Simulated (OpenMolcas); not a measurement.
# W⁵⁺ among point charges: CASSCF and CASPT2 levels and susceptibility

How does a field of 6 point charges split the states of W⁵⁺, and what χT follows?

Program: OpenMolcas 26.06. Level of theory: state-averaged CASSCF and CASPT2, spin-orbit coupling by RASSI with atomic mean-field integrals. These are calculated values, not measurements, unless marked.

### 1 What is computed

```
Species                           : W⁵⁺ (tungsten, Z = 74, 69 electrons)
Basis                             : ANO-RCC-VTZP [8s7p5d3f2g1h], 104 functions
Scalar Hamiltonian                : DKH2, point nucleus
Inactive shells                   : 1s 2s 2p 3s 3p 3d 4s 4p 4d 4f 5s 5p
Active space                      : 1 electron in 5 orbitals (5d)
Some configurations of this space : 5d
Orbitals                          : optimised for each spin and parity, averaged over all roots
```

Outer shells as boxes (Hund's rule):

5d
```
5d [↑ ][  ][  ][  ][  ]
```

The ion sits among 6 point charges of -0.85 e arranged as an octahedron (Oh), 2.08 Å from the ion.

Each step is its own input file, run in one work folder so that later steps find the files of earlier ones. Labels, J, g values, rates, χT and fits are worked out afterwards by a script from the matrices that RASSI stores. The input lists half of the charges; inversion (Group=XYZ) makes the rest.

### 2 Basis and integrals

a.inp

```
&GATEWAY
Coord
1

W 0.0 0.0 0.0
Basis=ANO-RCC-VTZP
Group=XYZ
NoMove
AngMom=0.0 0.0 0.0
AMFI
XField
3 Angstrom 0
2.080000 0.000000 0.000000 -0.850000
0.000000 2.080000 0.000000 -0.850000
0.000000 0.000000 2.080000 -0.850000
&SEWARD
```

Command:

```console
$ OMP_NUM_THREADS=1 MOLCAS_MEM=1689 MOLCAS_PROJECT=a pymolcas a.inp > a.log
```

Standard output:

```text
Basis set label: W.ANO-RCC...8S7P5D3F2G1H.

      Electronic valence basis set:
      ------------------
      Associated Effective Charge  74.000000 au
      Associated Actual Charge     74.000000 au
      Nuclear Model: Point charge

      Shell  nPrim  nBasis  Cartesian Spherical Contaminant
         s      24       8        X
         p      21       7        X
         d      15       5                 X
         f      11       3                 X
         g       4       2                 X
         h       2       1                 X
                  Relativistic Douglas-Kroll-Hess integrals:
                    - DKH order of Hamiltonian: 2
                    - DKH order of Properties : 0
                  Atomic mean-field integrals
```

### 3 Reference wave functions, doublets of even parity, 5 roots

a.inp

```
&RASSCF
FileOrb=start.orb
Symmetry=1
Spin=2
nActEl=1 0 0
Inactive=15 19
Ras2=5 0
CIRoot=5 5 1
SDav=5
CIMx=300
Iter=120 100
PrWF=0.3
OrbListing=Nothing
MaxOrb=0
>>> COPY $Project.JobIph JOB001
```

start.orb holds the contracted functions of the basis, ordered by shell, or the orbitals of the step before.

Standard output, cut to the lines that bear on the results:

```text
[...]
      Number of active orbitals                  5
[...]
      Spin quantum number                      0.5
[...]
      Active orbitals                            5   0
[...]
      Number of CSFs                             5
      Number of root(s) required                 5
[...]
      Convergence after  8 iterations
[...]
      Natural orbitals and occupation numbers for root  1
      sym 1:   1.000000  -0.000000   0.000000   0.000000   0.000000
      Natural orbitals and occupation numbers for root  2
      sym 1:   0.000000  -0.000000  -0.000000   1.000000   0.000000
      Natural orbitals and occupation numbers for root  3
      sym 1:   0.000000   1.000000  -0.000000   0.000000   0.000000
::    RASSCF root number  1 Total energy: -16128.97681690
::    RASSCF root number  2 Total energy: -16128.97681690
::    RASSCF root number  3 Total energy: -16128.97681690
::    RASSCF root number  4 Total energy: -16128.95569221
::    RASSCF root number  5 Total energy: -16128.95569221
```

### 4 State interaction with spin-orbit coupling

a.inp

```
&RASSI
NrOfJobIphs=1 5
1 2 3 4 5
IphNames
JOB001
EJob
SpinOrbit
DIPRint=1.0
SOCoupling=1000.0
Subsets=2
Property=9
'ANGMOM' 1 'ANGMOM' 2 'ANGMOM' 3 'MLTPL  1' 1 'MLTPL  1' 2 'MLTPL  1' 3
'AMFI' 1 'AMFI' 2 'AMFI' 3
SOProperty=3
'ANGMOM' 1 'ANGMOM' 2 'ANGMOM' 3
```

Standard output, cut to the lines that bear on the results:

```text
SPIN-FREE ENERGIES:
  (Shifted by EMIN (a.u.) =     -16128.9768169010)
 SF State       Relative EMIN(au)   Rel lowest level(eV)    D:o, cm**(-1)      L_eff
     1             0.0000000000        0.0000000000              0.0000         2.0
     2             0.0000000000        0.0000000000              0.0000         2.0
     3             0.0000000000        0.0000000000              0.0000         2.0
     4             0.0211246901        0.5748321025           4636.3336         2.0
     5             0.0211246901        0.5748321025           4636.3336         2.0
     Dipole printing threshold changed to   1.00000000E+00
Eigenvalues of complex Hamiltonian:
   -----------------------------------
  (Shifted by EMIN (a.u.) =     -16128.9768169010)
 SO State       Relative EMIN(au)   Rel lowest level(eV)    D:o, cm**(-1)     J-value
     1            -0.0181278613        0.0000000001              0.0000         1.2
     2            -0.0181278613        0.0000000000              0.0000         1.3
     3            -0.0181278613        0.0000000001              0.0000         1.2
     4            -0.0181278613        0.0000000000              0.0000         1.2
     5             0.0160035019        0.9287617085           7490.9684         2.0
     6             0.0160035019        0.9287617085           7490.9684         2.0
     7             0.0312508005        1.3436618385          10837.3636         2.0
     8             0.0312508005        1.3436618385          10837.3636         2.0
     9             0.0312508005        1.3436618384          10837.3636         1.8
    10             0.0312508005        1.3436618384          10837.3636         1.8
Weights of the five most important spin-orbit-free states for each spin-orbit state.
[...]
```

These steps: 3.1 s of run time, 1 thread of Arm Neoverse V1, shared host.

Spin-free states, with their symmetry labels:

```
state  degeneracy  E (cm-1)  free-ion L (%)
  2T2           3         0         D (100)
   2E           2      4636         D (100)
```

With spin-orbit coupling:

```csv
E (cm-1),Degeneracy,Label,2S+1,g
0.0,4,Γ8,2,
7491,2,Γ7,2,2.00 2.00 2.00
10837,4,Γ8,2,
```

Principal g values are given for doublets only; a zero marks a field direction without first-order Zeeman splitting.

Powder χT (cm³ K/mol): 0.24 at 2 K, 0.24 at 5 K, 0.24 at 10 K, 0.24 at 20 K, 0.24 at 50 K, 0.24 at 100 K, 0.24 at 150 K, 0.25 at 200 K, 0.25 at 250 K, 0.25 at 300 K.

A ligand-field fit to the states below 45000 cm-1 gives 10Dq = 4636 cm-1, the gap between the two states.

### 5 CASPT2: IPEA 0.25, imaginary shift 0.1 (closed shells correlated: 5s 5p)

a.inp

```
>>> COPY JOB001 $Project.JobIph
&CASPT2
Multistate=5 1 2 3 4 5
NoMult
Frozen=14 16
IPEA=0.25
Imaginary=0.1
MaxIter=60
WThr=0.0 0.3 0.05
PrWF=0.5
NoMix
```

Standard output:

```text
Orbital specifications:
      -----------------------

      Symmetry species                           1   2
                                                ag  au
      Frozen orbitals                           14  16
      Inactive orbitals                          1   3
      Active orbitals                            5   0
      Secondary orbitals                        31  34
      Deleted orbitals                           0   0
      Number of basis functions                 51  53
Type of calculation                        SS-CASPT2
      Fock operator                              state-specific
      IPEA shift                                 0.25
      Real shift                                 0.00
      Imaginary shift                            0.10
      The input orbitals will be transformed to quasi-canonical
Reference energy:      -16128.9768169010
      E2 (Non-variational):      -0.1833432185
      Shift correction:          -0.0000517095
      E2 (Variational):          -0.1833949281
      Total energy:          -16129.1602118291
      Residual norm:              0.0000000790
      Reference weight:           0.97289
      Contributions to the CASPT2 correlation energy
      Active & Virtual Only:          0.0000000000
      One Inactive Excited:          -0.0378646252
      Two Inactive Excited:          -0.1454785934
Reference energy:      -16128.9768169010
      E2 (Non-variational):      -0.1833432185
      Shift correction:          -0.0000517095
      E2 (Variational):          -0.1833949281
      Total energy:          -16129.1602118291
      Residual norm:              0.0000000790
      Reference weight:           0.97289
      Contributions to the CASPT2 correlation energy
      Active & Virtual Only:          0.0000000000
      One Inactive Excited:          -0.0378646323
      Two Inactive Excited:          -0.1454785863
::    CASPT2 Root  1     Total energy: -16129.16021183
::    CASPT2 Root  2     Total energy: -16129.16021183
::    CASPT2 Root  3     Total energy: -16129.16021213
::    CASPT2 Root  4     Total energy: -16129.13629900
::    CASPT2 Root  5     Total energy: -16129.13626865
```

This run: 1.7 s of run time, 1 thread of Arm Neoverse V1, shared host.

SS-CASPT2: lowest energy less the reference's lowest, -0.1834 hartree; reference weights 0.973 to 0.974.

States without spin-orbit coupling:

```
state  degeneracy  E (cm-1)  free-ion L (%)
  2T2           3         0         D (100)
   2E           2      5252         D (100)
```

With spin-orbit coupling:

| E (cm-1) | Degeneracy | Label | 2S+1 | g |
| --- | --- | --- | --- | --- |
| 0 | 4 | Γ8 | 2 |  |
| 7370 | 2 | Γ7 | 2 | 2.00 2.00 2.00 |
| 11210 | 4 | Γ8 | 2 |  |

Powder χT (cm³ K/mol): 0.23 at 2 K, 0.23 at 5 K, 0.23 at 10 K, 0.23 at 20 K, 0.23 at 50 K, 0.23 at 100 K, 0.23 at 150 K, 0.23 at 200 K, 0.24 at 250 K, 0.24 at 300 K.

A ligand-field fit to the states below 45000 cm-1 gives 10Dq = 5252 cm-1, the gap between the two states.

### 6 The methods side by side

A. CASSCF
B. SS-CASPT2, IPEA 0.25, imaginary shift 0.1 (closed shells correlated: 5s 5p)

```
method  ground state  first state of that spin (cm-1)  first gap with spin-orbit (cm-1)  χT at 300 K
     A           2T2                          2E 4636                            7491.0         0.25
     B           2T2                          2E 5252                            7370.3         0.24
```

### 7 Results

| quantity | value |
| --- | --- |
| method | SS-CASPT2, IPEA 0.25, imaginary shift 0.1 (closed shells correlated: 5s 5p) |
| spin-free ground state | 2T2, 3-fold in its orbital part |
| first state of the same spin within the active space | 2E at 5250 cm⁻¹ |
| lowest level | 4-fold Γ8 |
| next level | 7370.3 cm⁻¹ |
| χT at 300 K | 0.24 cm³ K/mol |
| effective moment at 300 K | 1.38 μB |

Cost by method:

```
                                              method  time of its own steps  time with the reference
                                           A. CASSCF                  3.1 s                    3.1 s
B. SS-CASPT2, IPEA 0.25, imaginary shift 0.1, +5s 5p                  1.7 s                    4.8 s
```

Times are of one thread on a shared host.

The spin-free ground state (2T2) comes to 100 % from free-ion D terms and keeps the highest spin of the shell. χT at 300 K is 0.24, against 0.38 cm³ K/mol for the spin alone, so orbital moment lowers it. A ligand-field fit to the states below 45000 cm-1 gives 10Dq = 5252 cm-1, the gap between the two states. The field of point charges can differ much from that of real complexes. This is an electrostatic model: the charges have no orbitals.
